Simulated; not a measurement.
# SnC2: from a guess to a relaxed structure, part 2 of 3

Where does this trial cell of SnC2 go when cell and atoms are let free?

DFT PBE, scalar-relativistic, plane waves, PAW. The steps go on from the part before.

## 3. Rough relaxation on the coarse mesh

Input file input.yaml:

```yaml
crystal:
  lattice:
    - [5.55424923, 0.0, 0.0]
    - [0.0, 5.55424923, 0.0]
    - [0.0, 0.0, 2.20130688]
  atoms:
    - { symbol: Sn, position: [0.5, 0.5, 0.0] }
    - { symbol: Sn, position: [0.0, 0.0, 0.0] }
    - { symbol: C, position: [0.86317998, 0.63682002, 0.0] }
    - { symbol: C, position: [0.13682002, 0.36317998, 0.0] }
    - { symbol: C, position: [0.63682002, 0.13682002, 0.0] }
    - { symbol: C, position: [0.36317998, 0.86317998, 0.0] }
basis:
  ecutwfc: 420
kpoints:
  mp_grid: { grid: [4, 4, 8] }
hamiltonian:
  xc: pbe
scf:
  occupations: { method: gaussian, width: 0.1 }
  lower_state_search: "off"
output:
  forces: true
  stress: true
  eigenvalues: true
relax:
  adjacent_minimum: "off"
  f_tol: 0.04
  max_steps: 70
  cell: { stress_tol: 0.4 }
```

The run is started by

```bash
$ dft run input.yaml --threads 1 --pin off --max-ram 2560MiB --backend cpu --events-out ev --progress --plain --runs-dir out
```

The log of the run:

```text
Warning: RAYON_NUM_THREADS=1 ignored (pool sized by the plan → 1); use --threads N
Engine: dft, aarch64-unknown-linux-gnu
Pseudopotentials: kind: paw
Pseudopotential: Sn, paw, valence charge 14, recommended cutoff 420 eV (normal), Sn.paw
Pseudopotential: C, paw, valence charge 4, recommended cutoff 420 eV (normal), C.paw
Functional definition: PBE
  parameter kappa = 0.804
  parameter beta = 0.06672455060314922
  exchange = pbe_x(kappa = kappa, mu = beta*pi^2/3)
  correlation = pbe_c(beta = beta)
Crystal: 6 atoms, lattice volume = 67.910 Å³
Basis set: ecut = 420 eV, 1307 PW (Γ), exchange–correlation on 80×80×30 points (8 copies of the dense FFT grid, shifted against one another)
Bands: 28, of which v1, the nominal top of the filled ones, is band 22 counted from 1 (21 counted from 0)
Symmetry: 16 space group operations
Space group: P4/mbm (ITA 127), of the structure as read, at distance tolerance 4.1e-5 Å
k-points: 30 of 128
Non-local potential: Sn, projectors of the file, l = 0: 2, l = 1: 2, l = 2: 2, l = 3: 2
Non-local potential: C, projectors of the file, l = 0: 2, l = 1: 2, l = 2: 1
PAW form: soft (Blöchl's): semilocal exchange-correlation on the pseudo side does not see the compensation charge
PAW one-centre angular grid: Sn, 590 points (default); XC on 64 Gauss nodes
PAW one-centre angular grid: C, 110 points (default); XC on 64 Gauss nodes
Initial density: superposition of atomic densities (neutral atoms: chi_scale 0, normalization atom), corrected by the library's trained network
Initial wavefunctions: pseudopotential atomic-orbital guess
Functional: x = pbe(κ = 0.804, μ = 0.2195149727645171), c = pbe(β = 0.06672455060314922)
SCF iter   1: F=—  HF=-13030.171661 eV  |F-HF|=—  |Δ(HF+E_count)|=         —  Δρ=4.92e-3  dr2=1.30e-2  ethr=1.77e-3  ⟨swp⟩=6.6  Hψ=4086  notcnv=0
preconditioner: auto → Kerker (q_TF=auto, 2.538 Å⁻¹)  [metal: Δε(μ)=0.022 eV  Ē_g=16.242 eV  σ=0.100 eV  W_gap=0.12  n_scr=20 (ndim 8)  ℏωp=29.9 eV  f_vac=0.000  D(μ)=2.92/eV (n_scr^D=20)]
SCF iter   2: F=—  HF=-13030.171166 eV  |F-HF|=—  |Δ(HF+E_count)|=   4.95e-4  Δρ=2.61e-3  dr2=3.77e-3  ethr=2.96e-5  ⟨swp⟩=2.0  Hψ=1397  notcnv=0  defer=3
SCF iter   3: F=—  HF=-13030.170692 eV  |F-HF|=—  |Δ(HF+E_count)|=   4.74e-4  Δρ=2.88e-4  dr2=4.47e-5  ethr=8.56e-6  ⟨swp⟩=2.0  Hψ=1053  notcnv=0  defer=3
SCF iter   4: F=—  HF=-13030.170696 eV  |F-HF|=—  |Δ(HF+E_count)|=   4.41e-6  Δρ=9.01e-5  dr2=5.04e-6  ethr=1.02e-7  ⟨swp⟩=2.0  Hψ=1407  notcnv=0  defer=3
SCF iter   5: F=—  HF=-13030.170696 eV  |F-HF|=—  |Δ(HF+E_count)|=   1.62e-7  Δρ=3.40e-5  dr2=7.42e-7  ethr=1.15e-8  ⟨swp⟩=2.1  Hψ=1419  notcnv=0  defer=3
SCF iter   6: F=-13030.170696 eV  HF=-13030.170696 eV  |F-HF|=9.52e-9  |Δ(HF+E_count)|=   3.42e-8  Δρ=9.55e-6  dr2=5.08e-8  ethr=2.27e-10  ⟨swp⟩=6.5  Hψ=4205  notcnv=0
SCF 1 converged in 6 iterations: F = -13030.170696 eV  dr2 = 5.08e-8
relax step   1: F+E_penalty+E_count = -13030.17069616 eV  Δ(F+E_penalty+E_count) = +0.000e0 eV  max|allowed force component| = 2.632e0 eV/Å  Δτ_max = 0.0000 Å  P = +53.949 GPa  Ω = 67.910 Å³  (6 SCF iters, dr2 threshold 1.00e-7 eV, accepted)
Crystal: 6 atoms, lattice volume = 72.232 Å³
Basis set: ecut = 420 eV, 1387 PW (Γ), exchange–correlation on 80×80×30 points (8 copies of the dense FFT grid, shifted against one another)
Initial density: handed on by an earlier stage of this run
Initial wavefunctions: those handed on with the density
iter 1 solved again at ethr=6.08e-5 eV; its pass at ethr=3.10e-3 eV (dr2=2.68e-2 eV) is discarded
SCF iter   1: F=—  HF=-13033.228192 eV  |F-HF|=—  |Δ(HF+E_count)|=         —  Δρ=7.26e-3  dr2=2.60e-2  ethr=6.08e-5  ⟨swp⟩=2.0  Hψ=4991  notcnv=0
preconditioner: auto → Kerker (q_TF=auto, 2.512 Å⁻¹)  [metal: Δε(μ)=0.003 eV  Ē_g=15.985 eV  σ=0.100 eV  W_gap=0.02  n_scr=20 (ndim 8)  ℏωp=29.0 eV  f_vac=0.000  D(μ)=2.62/eV (n_scr^D=20)]
SCF iter   2: F=—  HF=-13033.226846 eV  |F-HF|=—  |Δ(HF+E_count)|=   1.35e-3  Δρ=4.34e-3  dr2=1.05e-2  ethr=5.92e-5  ⟨swp⟩=1.0  Hψ=840  notcnv=0
SCF iter   3: F=—  HF=-13033.226425 eV  |F-HF|=—  |Δ(HF+E_count)|=   4.21e-4  Δρ=6.94e-4  dr2=4.67e-4  ethr=2.38e-5  ⟨swp⟩=2.4  Hψ=1131  notcnv=0
SCF iter   4: F=—  HF=-13033.226419 eV  |F-HF|=—  |Δ(HF+E_count)|=   5.87e-6  Δρ=2.75e-4  dr2=6.15e-5  ethr=1.06e-6  ⟨swp⟩=2.2  Hψ=1126  notcnv=0
SCF iter   5: F=—  HF=-13033.226448 eV  |F-HF|=—  |Δ(HF+E_count)|=   2.88e-5  Δρ=5.47e-5  dr2=1.65e-6  ethr=1.40e-7  ⟨swp⟩=2.0  Hψ=1197  notcnv=0
SCF iter   6: F=-13033.226450 eV  HF=-13033.226450 eV  |F-HF|=3.65e-8  |Δ(HF+E_count)|=   1.95e-6  Δρ=8.82e-6  dr2=5.83e-8  ethr=1.36e-9  ⟨swp⟩=7.0  Hψ=3668  notcnv=0
the search or the solves at the SCF's close seem to have found levels that the self-consistency loop had missed (the run counts 4). By its estimate they hold under 1e-12 electrons; where the run keeps them, the occupations were computed again with them
SCF 2 converged in 6 iterations: F = -13033.226450 eV  dr2 = 5.83e-8
relax step   2: F+E_penalty+E_count = -13033.22644991 eV  Δ(F+E_penalty+E_count) = -3.056e0 eV  max|allowed force component| = 2.810e0 eV/Å  Δτ_max = 0.0588 Å  P = +28.611 GPa  Ω = 72.232 Å³  energy of the carried Pulay correction = -1.239e-2 eV  (6 SCF iters, dr2 threshold 6.00e-7 eV, accepted)
Crystal: 6 atoms, lattice volume = 74.578 Å³
Basis set: ecut = 420 eV, 1453 PW (Γ), exchange–correlation on 80×80×30 points (8 copies of the dense FFT grid, shifted against one another)
iter 1 solved again at ethr=3.09e-4 eV; its pass at ethr=3.10e-3 eV (dr2=1.36e-1 eV) is discarded
SCF iter   1: F=—  HF=-13036.979435 eV  |F-HF|=—  |Δ(HF+E_count)|=         —  Δρ=1.41e-2  dr2=1.38e-1  ethr=3.09e-4  ⟨swp⟩=1.0  Hψ=5094  notcnv=0
preconditioner: auto → none  [insulator: Δε(μ)=0.137 eV  Ē_g=16.158 eV  σ=0.100 eV  W_gap=0.63  n_scr=12 (ndim 8)  ℏωp=28.5 eV  f_vac=0.000  D(μ)=1.05/eV (n_scr^D=4)  ε∞_Penn≈4.1]
SCF iter   2: F=—  HF=-13036.950680 eV  |F-HF|=—  |Δ(HF+E_count)|=   2.88e-2  Δρ=5.38e-3  dr2=7.83e-3  ethr=3.09e-4  ⟨swp⟩=2.1  Hψ=1246  notcnv=0
SCF iter   3: F=—  HF=-13036.952064 eV  |F-HF|=—  |Δ(HF+E_count)|=   1.38e-3  Δρ=1.91e-3  dr2=9.02e-4  ethr=1.78e-5  ⟨swp⟩=2.2  Hψ=1325  notcnv=0
SCF iter   4: F=—  HF=-13036.952480 eV  |F-HF|=—  |Δ(HF+E_count)|=   4.16e-4  Δρ=2.30e-4  dr2=2.07e-5  ethr=2.05e-6  ⟨swp⟩=2.5  Hψ=1111  notcnv=0
SCF iter   5: F=—  HF=-13036.952248 eV  |F-HF|=—  |Δ(HF+E_count)|=   2.32e-4  Δρ=2.38e-5  dr2=2.67e-7  ethr=1.36e-9  ⟨swp⟩=6.3  Hψ=4448  notcnv=0
SCF iter   6: F=-13036.952248 eV  HF=-13036.952248 eV  |F-HF|=2.41e-9  |Δ(HF+E_count)|=   8.92e-8  Δρ=4.16e-6  dr2=6.97e-9  ethr=6.06e-10  ⟨swp⟩=2.5  Hψ=3097  notcnv=0
the search or the solves at the SCF's close seem to have found levels that the self-consistency loop had missed (the run counts 1). By its estimate they hold under 1e-12 electrons; where the run keeps them, the occupations were computed again with them
SCF 3 converged in 6 iterations: F = -13036.952248 eV  dr2 = 6.97e-9
relax step   3: F+E_penalty+E_count = -13036.95224782 eV  Δ(F+E_penalty+E_count) = -3.726e0 eV  max|allowed force component| = 3.479e0 eV/Å  Δτ_max = 0.1221 Å  P = +12.067 GPa  Ω = 74.578 Å³  energy of the carried Pulay correction = -1.881e-2 eV  (6 SCF iters, dr2 threshold 6.00e-7 eV, accepted)
[... from here on, the SCF cycles and remarks between the steps are left out ...]
relax step   4: F+E_penalty+E_count = -13041.19985042 eV  Δ(F+E_penalty+E_count) = -4.248e0 eV  max|allowed force component| = 2.828e0 eV/Å  Δτ_max = 0.1615 Å  P = +12.507 GPa  Ω = 75.711 Å³  energy of the carried Pulay correction = -2.183e-2 eV  (7 SCF iters, dr2 threshold 6.00e-7 eV, accepted)
relax step   5: F+E_penalty+E_count = -13040.05950656 eV  Δ(F+E_penalty+E_count) = +1.140e0 eV  max|allowed force component| = 1.360e1 eV/Å  Δτ_max = 0.1701 Å  P = +44.879 GPa  Ω = 77.384 Å³  energy of the carried Pulay correction = -2.621e-2 eV  (8 SCF iters, dr2 threshold 6.00e-7 eV, rejected (line search))
relax step   6: F+E_penalty+E_count = -13042.14195664 eV  Δ(F+E_penalty+E_count) = -9.421e-1 eV  max|allowed force component| = 2.608e0 eV/Å  Δτ_max = 0.0346 Å  P = +12.035 GPa  Ω = 77.213 Å³  energy of the carried Pulay correction = -2.576e-2 eV  (10 SCF iters, accepted)
relax step   7: F+E_penalty+E_count = -13042.99804085 eV  Δ(F+E_penalty+E_count) = -8.561e-1 eV  max|allowed force component| = 2.453e-1 eV/Å  Δτ_max = 0.0457 Å  P = +15.166 GPa  Ω = 78.652 Å³  energy of the carried Pulay correction = -2.946e-2 eV  (7 SCF iters, dr2 threshold 6.00e-7 eV, accepted)
relax step   8: F+E_penalty+E_count = -13043.33696037 eV  Δ(F+E_penalty+E_count) = -3.389e-1 eV  max|allowed force component| = 1.729e0 eV/Å  Δτ_max = 0.0211 Å  P = +13.898 GPa  Ω = 80.923 Å³  energy of the carried Pulay correction = -3.514e-2 eV  (6 SCF iters, dr2 threshold 6.00e-7 eV, accepted)
relax step   9: F+E_penalty+E_count = -13043.80389196 eV  Δ(F+E_penalty+E_count) = -4.669e-1 eV  max|allowed force component| = 7.718e-1 eV/Å  Δτ_max = 0.0245 Å  P = +0.671 GPa  Ω = 84.757 Å³  energy of the carried Pulay correction = -4.437e-2 eV  (7 SCF iters, dr2 threshold 6.00e-7 eV, accepted)
relax step  10: F+E_penalty+E_count = -13044.15019887 eV  Δ(F+E_penalty+E_count) = -3.463e-1 eV  max|allowed force component| = 6.374e-1 eV/Å  Δτ_max = 0.0113 Å  P = -1.419 GPa  Ω = 84.989 Å³  energy of the carried Pulay correction = -4.491e-2 eV  (6 SCF iters, dr2 threshold 6.00e-7 eV, accepted)
relax step  11: F+E_penalty+E_count = -13044.16046486 eV  Δ(F+E_penalty+E_count) = -1.027e-2 eV  max|allowed force component| = 7.892e-3 eV/Å  Δτ_max = 0.0131 Å  P = +3.167 GPa  Ω = 83.172 Å³  energy of the carried Pulay correction = -4.061e-2 eV  (6 SCF iters, dr2 threshold 6.00e-7 eV, accepted)
relax step  12: F+E_penalty+E_count = -13044.22349668 eV  Δ(F+E_penalty+E_count) = -6.303e-2 eV  max|allowed force component| = 1.223e-1 eV/Å  Δτ_max = 0.0132 Å  P = -0.071 GPa  Ω = 84.907 Å³  energy of the carried Pulay correction = -4.472e-2 eV  (6 SCF iters, dr2 threshold 6.00e-7 eV, accepted)
relax step  13: F+E_penalty+E_count = -13044.22532552 eV  Δ(F+E_penalty+E_count) = -1.829e-3 eV  max|allowed force component| = 3.071e-2 eV/Å  Δτ_max = 0.0025 Å  P = +0.085 GPa  Ω = 84.714 Å³  energy of the carried Pulay correction = -4.427e-2 eV  (6 SCF iters, dr2 threshold 6.00e-7 eV, accepted)
relax step  14: F+E_penalty+E_count = -13044.90431280 eV  Δ(F+E_penalty+E_count) = -6.790e-1 eV  max|allowed force component| = 8.906e-2 eV/Å  Δτ_max = 0.0000 Å  P = +6.069 GPa  Ω = 84.714 Å³  stress off target by 1.61e1 GPa  SCF on the basis re-selected at this cell (its energy is not comparable with the rows above)  (7 SCF iters)
relax step  15: F+E_penalty+E_count = -13045.14268571 eV  Δ(F+E_penalty+E_count) = -2.384e-1 eV  max|allowed force component| = 9.810e-2 eV/Å  Δτ_max = 0.0013 Å  P = +4.906 GPa  Ω = 87.351 Å³  energy of the carried Pulay correction = -5.489e-3 eV  (6 SCF iters, dr2 threshold 6.00e-7 eV, accepted)
relax step  16: F+E_penalty+E_count = -13045.27558465 eV  Δ(F+E_penalty+E_count) = -1.329e-1 eV  max|allowed force component| = 1.607e-1 eV/Å  Δτ_max = 0.0015 Å  P = +2.507 GPa  Ω = 91.002 Å³  energy of the carried Pulay correction = -1.510e-2 eV  (6 SCF iters, dr2 threshold 6.00e-7 eV, accepted)
relax step  17: F+E_penalty+E_count = -13045.32759729 eV  Δ(F+E_penalty+E_count) = -5.201e-2 eV  max|allowed force component| = 1.101e-3 eV/Å  Δτ_max = 0.0023 Å  P = +0.645 GPa  Ω = 94.286 Å³  energy of the carried Pulay correction = -2.607e-2 eV  (6 SCF iters, dr2 threshold 6.00e-7 eV, accepted)
relax step  18: F+E_penalty+E_count = -13045.32861075 eV  Δ(F+E_penalty+E_count) = -1.013e-3 eV  max|allowed force component| = 5.393e-3 eV/Å  Δτ_max = 0.0001 Å  P = +0.061 GPa  Ω = 95.701 Å³  energy of the carried Pulay correction = -3.157e-2 eV  (5 SCF iters, dr2 threshold 6.00e-7 eV, accepted)
relax step  19: F+E_penalty+E_count = -13045.37865368 eV  Δ(F+E_penalty+E_count) = -5.004e-2 eV  max|allowed force component| = 1.422e-2 eV/Å  Δτ_max = 0.0000 Å  P = +0.198 GPa  Ω = 95.701 Å³  stress off target by 9.14e-1 GPa  SCF on the basis re-selected at this cell (its energy is not comparable with the rows above)  (6 SCF iters)
relax step  20: F+E_penalty+E_count = -13045.38042186 eV  Δ(F+E_penalty+E_count) = -1.768e-3 eV  max|allowed force component| = 9.214e-3 eV/Å  Δτ_max = 0.0004 Å  P = +0.113 GPa  Ω = 96.584 Å³  energy of the carried Pulay correction = -1.457e-3 eV  (4 SCF iters, dr2 threshold 6.00e-7 eV, accepted)
iter 1 solved again at ethr=3.65e-7 eV; its pass at ethr=3.10e-3 eV (dr2=1.61e-4 eV) is discarded
SCF iter   1: F=—  HF=-13045.381916 eV  |F-HF|=—  |Δ(HF+E_count)|=         —  Δρ=4.90e-5  dr2=3.85e-7  ethr=3.65e-7  ⟨swp⟩=3.0  Hψ=5968  notcnv=0
preconditioner: auto → LDOS  [metal: Δε(μ)=0.119 eV  Ē_g=16.506 eV  σ=0.100 eV  W_gap=0.47  n_scr=22 (ndim 8)  ℏωp=25.1 eV  f_vac=0.012  D(μ)=1.26/eV (n_scr^D=4)  β→1.0]
SCF iter   2: F=—  HF=-13045.382021 eV  |F-HF|=—  |Δ(HF+E_count)|=   1.05e-4  Δρ=8.42e-6  dr2=5.57e-8  ethr=8.74e-10  ⟨swp⟩=2.8  Hψ=1627  notcnv=0
SCF iter   3: F=—  HF=-13045.382021 eV  |F-HF|=—  |Δ(HF+E_count)|=   1.30e-8  Δρ=2.99e-6  dr2=1.03e-8  ethr=1.27e-10  ⟨swp⟩=2.0  Hψ=1502  notcnv=0
SCF iter   4: F=-13045.382021 eV  HF=-13045.382021 eV  |F-HF|=2.69e-10  |Δ(HF+E_count)|=   2.39e-9  Δρ=8.29e-7  dr2=6.57e-10  ethr=8.73e-12  ⟨swp⟩=7.2  Hψ=3490  notcnv=0
SCF 21 converged in 4 iterations: F = -13045.382021 eV  dr2 = 6.57e-10
relax step  21: F+E_penalty+E_count = -13045.38202121 eV  Δ(F+E_penalty+E_count) = -1.599e-3 eV  max|allowed force component| = 8.987e-3 eV/Å  Δτ_max = 0.0000 Å  P = +0.116 GPa  Ω = 96.584 Å³  stress off target by 1.66e-1 GPa  SCF on the basis re-selected at this cell (its energy is not comparable with the rows above)  (4 SCF iters)
basis re-selected at this cell: Δ(F+E_penalty+E_count) = -1.599e-3 eV, ΔP = +0.002 GPa vs the last step (what re-selecting the basis moved, of the pressure what is left beyond the Pulay correction that the steps carried, after the strain that the cell walked since its last selection, with what the two solves' SCF thresholds leave and, on support functions, any second-order correction that the steps lacked; it is no measure of the basis error at this ecutwfc). This SCF's stress stands 1.66e-1 GPa from its target on what of the cell is left free (relax.cell.stress_tol is 4.00e-1 GPa) and its largest allowed force component is 8.99e-3 eV/Å (relax.f_tol is 4.00e-2 eV/Å): within both
SCF converged after 4 iterations
Free energy (F): -13045.382021 eV
Harris-Foulkes:  -13045.382021 eV  (|F-HF|=2.69e-10)
Internal energy: -13045.375719 eV  (E = F + TS)
E sigma→0 (E₀):  -13045.378870 eV
Entropy (-TS):   -0.006302 eV (-1.050 meV/atom)
Fermi energy:    7.570608 eV
--- Per-component energies (eV) ---
  E_band       = -232.791487
  E_kinetic    = 720.339230
  E_local      = -2506.476104  (includes V_loc(G=0)·N_el)
  E_nonlocal   = 48.435404
  E_hartree    = 1336.642605
  E_xc         = -950.326630
  E_vxc        = -421.423751  (∫ρ·V_xc dr)
  E_paw        = -8675.651331  (= ΣΔE_a)
  E_vpaw       = -746.952086  (= ΣTr[D̂ρ^β])
  E_aug_tail   = 0.000026  (compensation charges beyond the density's cutoff)
  E_ewald      = -3018.338919
  E_smearing   = -0.006302  (= −TS)
  E_closure    = -0.000000  (closes the sum)
  Σ components = -13045.382021   (vs F -13045.382021, Δ=0.00e0)
--- Forces (eV/Å), atoms counted from 1 ---
  atom   1  Sn     0.00000000     0.00000000     0.00000000
  atom   2  Sn    -0.00000000     0.00000000     0.00000000
  atom   3  C     -0.00898685     0.00898685     0.00000000
  atom   4  C      0.00898685    -0.00898685     0.00000000
  atom   5  C      0.00898685     0.00898685     0.00000000
  atom   6  C     -0.00898685    -0.00898685     0.00000000
  max |Σ_I F_I| component: 5.55e-17 eV/Å
--- Stress (GPa, compression-positive) ---
        0.090650       0.000000       0.000000
        0.000000       0.090650       0.000000
        0.000000       0.000000       0.166038
  P = ⅓ Tr σ = 0.1158 GPa (1.158 kbar)
--- Band table (eV; the first three rows and the last of 30) ---
  k-point 0: bands = ["-13.7897", "-13.7288", "-13.6898", "-13.5767", "-13.5767", "-13.5638", "-13.5638", "-13.5637", "-13.5328", "-13.4435", "-7.1637", "-5.8865", "-0.1232", "-0.0917", "-0.0917", "0.3987", "3.0005", "3.0005", "5.2080", "5.3012", "6.1698", "9.6224", "11.8425", "12.4025", "12.4025", "13.9228", "14.2607", "14.2607"]
  k-point 1: bands = ["-13.7718", "-13.7093", "-13.6884", "-13.5833", "-13.5833", "-13.5698", "-13.5698", "-13.5631", "-13.5320", "-13.4430", "-7.0994", "-5.8530", "-0.0310", "-0.0177", "-0.0177", "0.5612", "3.0551", "3.0551", "4.8478", "5.2090", "5.9378", "9.5383", "11.7980", "11.7980", "11.8548", "11.8743", "13.1544", "14.3492"]
  k-point 2: bands = ["-13.7285", "-13.6849", "-13.6621", "-13.5991", "-13.5991", "-13.5840", "-13.5840", "-13.5616", "-13.5299", "-13.4419", "-6.9367", "-5.7695", "0.1703", "0.1703", "0.2362", "1.0221", "3.1913", "3.1913", "3.8328", "5.0630", "5.5879", "9.2493", "9.5322", "10.7233", "10.7233", "11.9533", "12.1664", "14.5476"]
  k-point 29: bands = ["-13.6417", "-13.6417", "-13.6254", "-13.6254", "-13.6019", "-13.6019", "-13.5959", "-13.5959", "-13.4774", "-13.4774", "-6.2077", "-6.2077", "-1.2187", "-1.2187", "3.5188", "3.5188", "3.9818", "3.9818", "4.6238", "4.6238", "5.4104", "5.4104", "7.8347", "7.8347", "10.1280", "10.1280", "12.3301", "12.3301"]
--- Relaxed structure (18 steps of the walk, 17 accepted, 3 SCFs on fresh bases) ---
  F+E_penalty+E_count = -13045.38202121 eV   max|allowed force component| = 8.987e-3 eV/Å   (the final SCF, on the basis selected at the relaxed cell)
  cell:  # Å, volume = 96.5841 Å³
    - [5.335805826703475, -2.8185811343732825e-33, 0.0]
    - [-2.6874843374256878e-33, 5.335805826703475, 0.0]
    - [0.0, 0.0, 3.392389751657535]
  atoms:
    - { symbol: Sn, position: [0.5, 0.5, 0.0] }
    - { symbol: Sn, position: [1.1647070008230156e-18, -9.109440229900648e-20, 0.0] }
    - { symbol: C, position: [0.9144938181591237, 0.5855061818408765, 0.0] }
    - { symbol: C, position: [0.08550618184087644, 0.41449381815912356, 0.0] }
    - { symbol: C, position: [0.5855061818408765, 0.08550618184087642, 0.0] }
    - { symbol: C, position: [0.41449381815912356, 0.9144938181591237, 0.0] }
```

Run time: 2.6 min. Hardware: 1 thread of Arm Neoverse N1, shared host; peak memory 0.37 GiB.

Relaxation path:

| step | E - E(step 1) (eV/cell) | largest force component (eV/Å) | pressure (GPa) | volume (Å³) |
| --- | --- | --- | --- | --- |
| 1 | 0.0000 | 2.6322 | 53.95 | 67.91 |
| 2 | -3.0558 | 2.8104 | 28.61 | 72.23 |
| 3 | -6.7816 | 3.4786 | 12.07 | 74.58 |
| 4 | -11.0292 | 2.8280 | 12.51 | 75.71 |
| 5 | -9.8888 | 13.5995 | 44.88 | 77.38 |
| 6 | -11.9713 | 2.6084 | 12.04 | 77.21 |
| 7 | -12.8273 | 0.2453 | 15.17 | 78.65 |
| 8 | -13.1663 | 1.7294 | 13.90 | 80.92 |
| 9 | -13.6332 | 0.7718 | 0.67 | 84.76 |
| 10 | -13.9795 | 0.6374 | -1.42 | 84.99 |
| 11 | -13.9898 | 0.0079 | 3.17 | 83.17 |
| 12 | -14.0528 | 0.1223 | -0.07 | 84.91 |
| 13 | -14.0546 | 0.0307 | 0.08 | 84.71 |
| 14 | -14.7336 | 0.0891 | 6.07 | 84.71 |
| 15 | -14.9720 | 0.0981 | 4.91 | 87.35 |
| 16 | -15.1049 | 0.1607 | 2.51 | 91.00 |
| 17 | -15.1569 | 0.0011 | 0.64 | 94.29 |
| 18 | -15.1579 | 0.0054 | 0.06 | 95.70 |
| 19 | -15.2080 | 0.0142 | 0.20 | 95.70 |
| 20 | -15.2097 | 0.0092 | 0.11 | 96.58 |
| 21 | -15.2113 | 0.0090 | 0.12 | 96.58 |

Step 1 is the start. Steps 14, 19, 21 each repeat the geometry before them on a plane-wave basis chosen anew, so the energy can jump there without any move. Step 5 was tried and not accepted.

|  | before | after | change |
| --- | --- | --- | --- |
| a (Å) | 5.554 | 5.336 | -3.9 % |
| b (Å) | 5.554 | 5.336 | -3.9 % |
| c (Å) | 2.201 | 3.392 | +54.1 % |
| volume (Å³/atom) | 11.32 | 16.10 | +42.2 % |
| shortest distance (Å) | 2.149 | 1.290 | -40.0 % |
| space group (0.01 Å) | P4/mbm | P4/mbm | same |

The run keeps the 16 symmetry operations of the start, so it could not have lowered the symmetry.

[end of part 2 of 3]
